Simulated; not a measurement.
# MgHSe+ (triplet): one geometry, many settings

Aim: run MgHSe+ (triplet) at one geometry under a spread of methods and options, and see what each costs and gives.

Program: an electronic-structure code, Gaussian basis. Level of theory: the settings change from run to run. These are calculated values, not measurements.

34 further runs of the same task are left out: 14 for a known fault of the program, 7 that didn't finish, 13 set aside as unsound or not needed. Runs told in other sessions of the task aren't counted.

### Step 1. The geometry

The geometry is a PBE0/def2-TZVP stationary point (not a proven minimum) of the parent state, kept for this charge and spin. No spin-orbit coupling is included. The filled d shell of Se may be among the frozen orbitals whatever the setting's name suggests.

3 atoms, charge 1, spin multiplicity 3.

Atoms are counted from 1 here; the program's logs count them from 0.

Bond lengths: Se1–Mg2 2.434 Å, Mg2–H3 1.695 Å. Angles: Se1–Mg2–H3 180.0°.

### Step 2. CISD/def2-SVPD

in.yaml

```yaml
crystal:
  periodic: [false, false, false]
  atoms:
    - {symbol: Se, position_ang: [0.000000, 0.000000, 2.187600]}
    - {symbol: Mg, position_ang: [0.000000, 0.000000, -0.246500]}
    - {symbol: H, position_ang: [0.000000, 0.000000, -1.941100]}
basis:
  gaussian: {orbitals: def2-SVPD}
total_charge: 1
magnetization: {spin_polarized: false, initial_magnetization: 2}
hamiltonian: {pseudopotentials: {relativity: none}}
correlation: {active_space: {ras: {orbitals: [3, 2, 46], electrons: 8, max_holes: 2, max_particles: 2}, fixed_orbitals: true}}
```

The run is started by

```console
$ dft run in.yaml --threads 1 --pin off --events-out ev --progress --plain --max-ram 2393MiB
```

What it wrote:

```text
Functional definition: HF
  name "HF"
  cite "Fock, Z. Phys. 61, 126 (1930) doi:10.1007/BF01340294"
  parent pbe
  exchange = exact_x
  correlation = 0
625 factors; integrals over basis functions are off by at most 4.6e-4 eV
mean field evaluation 1: about -70729.3509 eV, gradient 1.9e1 eV
mean field evaluation 2: about -70729.3661 eV, gradient 1.9e1 eV
mean field evaluation 4: about -70732.2284 eV, gradient 1.1e1 eV
mean field evaluation 8: about -70733.1141 eV, gradient 6.3e-1 eV
mean field evaluation 16: about -70733.1175 eV, gradient 7.4e-7 eV
mean field evaluation 32: about -70731.5019 eV, gradient 2.0e-1 eV
mean field evaluation 64: about -70733.1157 eV, gradient 3.6e-1 eV
mean field -70733.11751811 eV, -2599.3941241615 hartree, gradient 7.0e-7 eV, S^2 2.000000; 8 other end points of the search recorded, 0 dependent functions left out
reference -70733.11751811 eV, -2599.3941241615 hartree; 24, 22 occupied and 46, 48 virtual orbitals, 625 factors
state -70736.56340232 eV, -2599.5207580706 hartree
Total energy: -70736.56340232 eV, -2599.5207580706 hartree
```

Wall time 8.5 s (1 thread of Arm Neoverse N1, shared host).

From the report: 45,508 determinants.

### Step 3. CISD/def2-mTZVP

in.yaml

```yaml
crystal:
  periodic: [false, false, false]
  atoms:
    - {symbol: Se, position_ang: [0.000000, 0.000000, 2.187600]}
    - {symbol: Mg, position_ang: [0.000000, 0.000000, -0.246500]}
    - {symbol: H, position_ang: [0.000000, 0.000000, -1.941100]}
basis:
  gaussian: {orbitals: def2-mTZVP}
total_charge: 1
magnetization: {spin_polarized: false, initial_magnetization: 2}
correlation: {active_space: {ras: {orbitals: [3, 2, 29], electrons: 8, max_holes: 2, max_particles: 2}, fixed_orbitals: true}}
```

Launched as before.

What it wrote:

```text
Functional definition: HF
  name "HF"
  cite "Fock, Z. Phys. 61, 126 (1930) doi:10.1007/BF01340294"
  parent pbe
  exchange = exact_x
  correlation = 0
509 factors; integrals over basis functions are off by at most 2.7e-4 eV
mean field evaluation 1: about -70738.9869 eV, gradient 1.9e1 eV
mean field evaluation 2: about -70738.9885 eV, gradient 1.9e1 eV
mean field evaluation 4: about -70741.9383 eV, gradient 1.1e1 eV
mean field evaluation 8: about -70742.8123 eV, gradient 6.8e-2 eV
mean field evaluation 16: about -70741.0037 eV, gradient 2.7e0 eV
mean field evaluation 32: about -70741.0511 eV, gradient 2.1e-4 eV
mean field evaluation 64: about -70741.5858 eV, gradient 2.5e-4 eV
mean field -70742.81193231 eV, -2599.7503873124 hartree, gradient 9.6e-6 eV, S^2 2.000000; 8 other end points of the search recorded, 0 dependent functions left out
reference -70742.81193231 eV, -2599.7503873124 hartree; 24, 22 occupied and 29, 31 virtual orbitals, 509 factors
state -70746.01883273 eV, -2599.8682387288 hartree
Total energy: -70746.01883273 eV, -2599.8682387288 hartree
```

Run time: 4.3 s. Hardware: 1 thread of Arm Neoverse N1, shared host.

From the report: 18,884 determinants.

### Step 4. CCSD(T) on UHF/def2-SVP

in.yaml

```yaml
crystal:
  periodic: [false, false, false]
  atoms:
    - {symbol: Se, position_ang: [0.000000, 0.000000, 2.187600]}
    - {symbol: Mg, position_ang: [0.000000, 0.000000, -0.246500]}
    - {symbol: H, position_ang: [0.000000, 0.000000, -1.941100]}
basis:
  gaussian: {orbitals: def2-SVP}
total_charge: 1
magnetization: {spin_polarized: true, initial_magnetization: 2}
correlation: {method: ccsd_t, electrons: outside_noble_gas}
scf: {omitted_lower_state_checks: [cluster_reference]}
```

Same command.

What it wrote, shortened:

```text
Functional definition: HF
  name "HF"
  cite "Fock, Z. Phys. 61, 126 (1930) doi:10.1007/BF01340294"
  parent pbe
[...]
502 factors; integrals over basis functions are off by at most 6.3e-4 eV
[...]
mean field -70733.16885745 eV, -2599.3960108473 hartree, gradient 8.7e-6 eV, S^2 2.010232; 10 other end points of the search recorded, 0 dependent functions left out
19 core orbitals not correlated: weight in the atoms' cores, before any rotation towards them, 1.000 or more for the frozen orbitals, at most 0.000 for the correlated occupied ones
reference -70733.16885745 eV, -2599.3960108473 hartree; 5, 3 occupied and 31, 33 virtual orbitals, 502 factors
second order -2.72098262 eV of doubles, -0.00000000 eV of singles
cycle   1  -3.22089579 eV  change   -5.0e-1 eV  update   5.4e-2
[...]
cycle  10  -3.41171427 eV  change   -3.2e-6 eV  update   6.8e-6
perturbative correction -0.05172945 eV, -0.0019010222 hartree
Total energy: -70736.63230116 eV, -2599.5232900563 hartree
Checks for a lower state left out: cluster_reference
```

It took 6 s on 1 thread of Arm Neoverse N1, shared host.

From the report: ⟨S²⟩ of the determinant 2.010 (pure triplet: 2.00); correlation -3.4634 eV; T1 0.012; largest double amplitude 0.06.

### Step 5. NEVPT2(4,4)/6-31G

in.yaml

```yaml
crystal:
  periodic: [false, false, false]
  atoms:
    - {symbol: Se, position_ang: [0.000000, 0.000000, 2.187600]}
    - {symbol: Mg, position_ang: [0.000000, 0.000000, -0.246500]}
    - {symbol: H, position_ang: [0.000000, 0.000000, -1.941100]}
basis:
  gaussian: {orbitals: 6-31G}
total_charge: 1
magnetization: {spin_polarized: false, initial_magnetization: 2}
correlation: {method: sc_nevpt2, electrons: outside_noble_gas, active_space: {window: {electrons: 4, orbitals: 4}}}
```

Same command.

What it wrote, shortened:

```text
Functional definition: HF
  name "HF"
  cite "Fock, Z. Phys. 61, 126 (1930) doi:10.1007/BF01340294"
  parent pbe
[...]
414 factors; integrals over basis functions are off by at most 3.5e-4 eV
[...]
mean field -70732.90698644 eV, -2599.3863872652 hartree, gradient 1.2e-6 eV, S^2 2.000000; 8 other end points of the search recorded, 0 dependent functions left out
reference -70732.90698644 eV, -2599.3863872652 hartree; 24, 22 occupied and 20, 22 virtual orbitals, 414 factors
state -70733.42307302 eV, -2599.4053530971 hartree
state -70733.42307302 eV, -2599.4053530971 hartree; corrected -70734.14819558 eV, -2599.4320008598 hartree
Total energy: -70734.14819558 eV, -2599.4320008598 hartree
```

Wall time 3.7 s (1 thread of Arm Neoverse N1, shared host).

From the report: 10 determinants; active occupations 1.95, 1.00, 1.00, 0.05.

### Step 6. CASSCF(4,4)/cc-pVDZ

in.yaml

```yaml
crystal:
  periodic: [false, false, false]
  atoms:
    - {symbol: Se, position_ang: [0.000000, 0.000000, 2.187600]}
    - {symbol: Mg, position_ang: [0.000000, 0.000000, -0.246500]}
    - {symbol: H, position_ang: [0.000000, 0.000000, -1.941100]}
basis:
  gaussian: {orbitals: cc-pVDZ}
total_charge: 1
magnetization: {spin_polarized: false, initial_magnetization: 2}
correlation: {active_space: {window: {electrons: 4, orbitals: 4}}}
```

The command is unchanged.

What it wrote:

```text
Functional definition: HF
  name "HF"
  cite "Fock, Z. Phys. 61, 126 (1930) doi:10.1007/BF01340294"
  parent pbe
  exchange = exact_x
  correlation = 0
532 factors; integrals over basis functions are off by at most 9.5e-4 eV
mean field evaluation 1: about -70738.6983 eV, gradient 1.6e1 eV
mean field evaluation 2: about -70738.7210 eV, gradient 1.6e1 eV
mean field evaluation 4: about -70741.4523 eV, gradient 1.1e1 eV
mean field evaluation 8: about -70742.2989 eV, gradient 3.0e-1 eV
mean field evaluation 16: about -70740.6215 eV, gradient 2.1e0 eV
mean field evaluation 32: about -70740.7159 eV, gradient 1.8e-2 eV
mean field evaluation 64: about -70740.8557 eV, gradient 4.4e0 eV
mean field -70742.29933533 eV, -2599.7315497208 hartree, gradient 2.8e-6 eV, S^2 2.000000; 8 other end points of the search recorded, 0 dependent functions left out
reference -70742.29933533 eV, -2599.7315497208 hartree; 24, 22 occupied and 26, 28 virtual orbitals, 532 factors
state -70742.79694020 eV, -2599.7498363622 hartree
Total energy: -70742.79694020 eV, -2599.7498363622 hartree
```

Run time: 4.9 s. Hardware: 1 thread of Arm Neoverse N1, shared host.

From the report: 36 determinants; active occupations 1.96, 1.00, 1.00, 0.04.

### Step 7. CCSD on UHF/STO-3G

in.yaml

```yaml
crystal:
  periodic: [false, false, false]
  atoms:
    - {symbol: Se, position_ang: [0.000000, 0.000000, 2.187600]}
    - {symbol: Mg, position_ang: [0.000000, 0.000000, -0.246500]}
    - {symbol: H, position_ang: [0.000000, 0.000000, -1.941100]}
basis:
  gaussian: {orbitals: STO-3G}
total_charge: 1
magnetization: {spin_polarized: true, initial_magnetization: 2}
correlation: {method: ccsd, electrons: valence}
output: {forces: true}
```

Same command.

What it wrote, shortened:

```text
Functional definition: HF
  name "HF"
  cite "Fock, Z. Phys. 61, 126 (1930) doi:10.1007/BF01340294"
  parent pbe
[...]
268 factors; integrals over basis functions are off by at most 3.0e-4 eV
[...]
mean field -69963.23048044 eV, -2571.1012973755 hartree, gradient 2.2e-6 eV, S^2 2.004662; 11 other end points of the search recorded, 0 dependent functions left out
determinant -69963.23048044 eV, -2571.1012973755 hartree, with singles and doubles -69964.53043755 eV, -2571.1490699179 hartree
determinant -69961.99556614 eV, -2571.0559151117 hartree, with singles and doubles -69963.34581548 eV, -2571.1055358597 hartree
10 core orbitals not correlated: weight in the atoms' cores, before any rotation towards them, 1.000 or more for the frozen orbitals, at most 0.000 for the correlated occupied ones
reference -69963.23048044 eV, -2571.1012973755 hartree; 14, 12 occupied and 4, 6 virtual orbitals, 268 factors
second order -1.02120615 eV of doubles, -0.00000000 eV of singles
cycle   1  -1.29998379 eV  change   -2.7e-5 eV  update   3.3e-4
[...]
cycle   8  -1.30006099 eV  change    1.5e-6 eV  update   4.1e-7
[...]
Total energy: -69964.53054144 eV, -2571.1490737358 hartree
Atom 0 at     0.000000     0.000000     2.187600 Å, force    -0.000000     0.000000     0.898680 eV/Å
Atom 1 at     0.000000     0.000000    -0.246500 Å, force     0.000000    -0.000000    -3.351253 eV/Å
Atom 2 at     0.000000     0.000000    -1.941100 Å, force    -0.000000     0.000000     2.452573 eV/Å
Dipole moment:     0.000000    -0.000000    -0.466178 e Å
```

Run time: 3 s. Hardware: 1 thread of Arm Neoverse N1, shared host.

From the report: ⟨S²⟩ of the determinant 2.005 (pure triplet: 2.00); correlation -1.3001 eV; T1 0.006; largest double amplitude 0.11.

### Step 8. CISD/aug-cc-pVDZ

in.yaml

```yaml
crystal:
  periodic: [false, false, false]
  atoms:
    - {symbol: Se, position_ang: [0.000000, 0.000000, 2.187600]}
    - {symbol: Mg, position_ang: [0.000000, 0.000000, -0.246500]}
    - {symbol: H, position_ang: [0.000000, 0.000000, -1.941100]}
basis:
  gaussian: {orbitals: aug-cc-pVDZ}
total_charge: 1
magnetization: {spin_polarized: false, initial_magnetization: 2}
correlation: {active_space: {ras: {orbitals: [3, 2, 48], electrons: 8, max_holes: 2, max_particles: 2}, fixed_orbitals: true}}
accuracy: high
```

Launched as before.

What it wrote:

```text
Functional definition: HF
  name "HF"
  cite "Fock, Z. Phys. 61, 126 (1930) doi:10.1007/BF01340294"
  parent pbe
  exchange = exact_x
  correlation = 0
1285 factors; integrals over basis functions are off by at most 4.6e-9 eV
mean field evaluation 1: about -70738.7377 eV, gradient 1.7e1 eV
mean field evaluation 2: about -70738.7415 eV, gradient 1.7e1 eV
mean field evaluation 4: about -70741.5510 eV, gradient 1.1e1 eV
mean field evaluation 8: about -70742.3762 eV, gradient 2.8e-1 eV
mean field evaluation 16: about -70738.7377 eV, gradient 1.7e1 eV
mean field evaluation 32: about -70740.7872 eV, gradient 1.6e-2 eV
mean field evaluation 64: about -70741.2246 eV, gradient 4.0e-2 eV
mean field -70742.37685649 eV, -2599.7343985708 hartree, gradient 1.4e-8 eV, S^2 2.000000; 8 other end points of the search recorded, 0 dependent functions left out
reference -70742.37685649 eV, -2599.7343985708 hartree; 24, 22 occupied and 48, 50 virtual orbitals, 1285 factors
state -70745.83192957 eV, -2599.8613701646 hartree
Total energy: -70745.83192957 eV, -2599.8613701646 hartree
```

Wall time 14 s (1 thread of Arm Neoverse N1, shared host).

From the report: 49,982 determinants.

### Step 9. CCSDT(Q) on ROHF/cc-pVDZ

in.yaml

```yaml
crystal:
  periodic: [false, false, false]
  atoms:
    - {symbol: Se, position_ang: [0.000000, 0.000000, 2.187600]}
    - {symbol: Mg, position_ang: [0.000000, 0.000000, -0.246500]}
    - {symbol: H, position_ang: [0.000000, 0.000000, -1.941100]}
basis:
  gaussian: {orbitals: cc-pVDZ}
total_charge: 1
magnetization: {spin_polarized: false, initial_magnetization: 2}
correlation: {method: ccsdt_q, electrons: outside_noble_gas}
accuracy: high
```

The command is unchanged.

What it wrote, shortened:

```text
Functional definition: HF
  name "HF"
  cite "Fock, Z. Phys. 61, 126 (1930) doi:10.1007/BF01340294"
  parent pbe
[...]
958 factors; integrals over basis functions are off by at most 4.6e-9 eV
[...]
mean field -70742.29939565 eV, -2599.7315519374 hartree, gradient 1.9e-8 eV, S^2 2.000000; 9 other end points of the search recorded, 0 dependent functions left out
[...]
determinant -70742.29939565 eV, -2599.7315519374 hartree, with singles and doubles -70745.78582601 eV, -2599.8596758899 hartree
determinant -70741.15504818 eV, -2599.6894979433 hartree, with singles and doubles -70744.80386841 eV, -2599.8235896135 hartree
determinant -70740.71597383 eV, -2599.6733622588 hartree, with singles and doubles -70744.65545020 eV, -2599.8181353449 hartree
determinant -70740.62409369 eV, -2599.6699857258 hartree, with singles and doubles -70744.73161738 eV, -2599.8209344372 hartree
19 core orbitals not correlated: weight in the atoms' cores, before any rotation towards them, 1.000 or more for the frozen orbitals, at most 0.000 for the correlated occupied ones
reference -70742.29939565 eV, -2599.7315519374 hartree; 5, 3 occupied and 26, 28 virtual orbitals, 958 factors
second order -2.74135036 eV of doubles, -0.07409712 eV of singles
cycle   1  -3.31058861 eV  change   -4.9e-1 eV  update   5.6e-2
[...]
cycle  27  -3.54599150 eV  change  -3.0e-10 eV  update  8.7e-10
perturbative correction -0.00300472 eV, -0.0001104214 hartree
Total energy: -70745.84839187 eV, -2599.8619751429 hartree
```

Wall time 23 s (1 thread of Arm Neoverse N1, shared host).

From the report: correlation -3.5490 eV; T1 0.017; largest double amplitude 0.06.

### Step 10. CISD/aug-cc-pVDZ

in.yaml: that of step 9 with these lines changed.

```diff
@@ -7,6 +7,6 @@
 basis:
-  gaussian: {orbitals: cc-pVDZ}
+  gaussian: {orbitals: aug-cc-pVDZ}
 total_charge: 1
 magnetization: {spin_polarized: false, initial_magnetization: 2}
-correlation: {method: ccsdt_q, electrons: outside_noble_gas}
-accuracy: high
+correlation: {active_space: {ras: {orbitals: [3, 2, 48], electrons: 8, max_holes: 2, max_particles: 2}, fixed_orbitals: true}}
+output: {forces: true}
```

The command is unchanged.

What it wrote, shortened:

```text
Functional definition: HF
  name "HF"
  cite "Fock, Z. Phys. 61, 126 (1930) doi:10.1007/BF01340294"
  parent pbe
[...]
755 factors; integrals over basis functions are off by at most 7.0e-4 eV
[...]
mean field -70742.37683317 eV, -2599.7343977139 hartree, gradient 2.8e-6 eV, S^2 2.000000; 8 other end points of the search recorded, 0 dependent functions left out
reference -70742.37683317 eV, -2599.7343977139 hartree; 24, 22 occupied and 48, 50 virtual orbitals, 755 factors
state -70745.83190723 eV, -2599.8613693437 hartree
[...]
Total energy: -70745.83190723 eV, -2599.8613693437 hartree
Atom 0 at     0.000000     0.000000     2.187600 Å, force    -0.000000    -0.000000     2.038939 eV/Å
Atom 1 at     0.000000     0.000000    -0.246500 Å, force     0.000000     0.000000    -2.285853 eV/Å
Atom 2 at     0.000000     0.000000    -1.941100 Å, force    -0.000000    -0.000000     0.246914 eV/Å
Dipole moment:    -0.000000    -0.000000    -0.054445 e Å
```

Wall time 19 s (1 thread of Arm Neoverse N1, shared host); peak memory 0.3 GiB.

From the report: 49,982 determinants.

### Step 11. The runs in one table


```tsv
level	correlated	functions	energy (eV)	from UCCSDT(Q) (meV)	time
CISD/def2-SVPD	outside noble gas	70	-70736.5634		8.5 s
CISD/def2-mTZVP	outside noble gas	53	-70746.0188		4.3 s
CCSD(T) on UHF/def2-SVP	outside noble gas	55	-70736.6323		6 s
NEVPT2(4,4)/6-31G	outside noble gas	44	-70734.1482		3.7 s
CASSCF(4,4)/cc-pVDZ		50	-70742.7969	3059.2	4.9 s
CCSD on UHF/STO-3G	valence	28	-69964.5305		3 s
CISD/aug-cc-pVDZ	outside noble gas	72	-70745.8319		14 s
CCSDT(Q) on ROHF/cc-pVDZ	outside noble gas	50	-70745.8484	7.8	23 s
CISD/aug-cc-pVDZ	outside noble gas	72	-70745.8319		19 s
```

### Step 12. Outcome

```
quantity                           value
    runs                               9
quickest         CCSD on UHF/STO-3G, 3 s
 slowest  CCSDT(Q) on ROHF/cc-pVDZ, 23 s
```

What this shows: Total energies in different bases, with other cores or another treatment of relativity can't be set against each other. «valence» and «outside noble gas» are the program's key words; the logs give how many orbitals each freezes, and for Ga to Kr the 3d shell needn't follow the word's plain sense. CCSDT(Q) on ROHF/cc-pVDZ took 8 times as long as CCSD on UHF/STO-3G; the jobs differ in more than the method. Hartree-Fock, CASSCF and CASCI lack dynamic correlation by design.
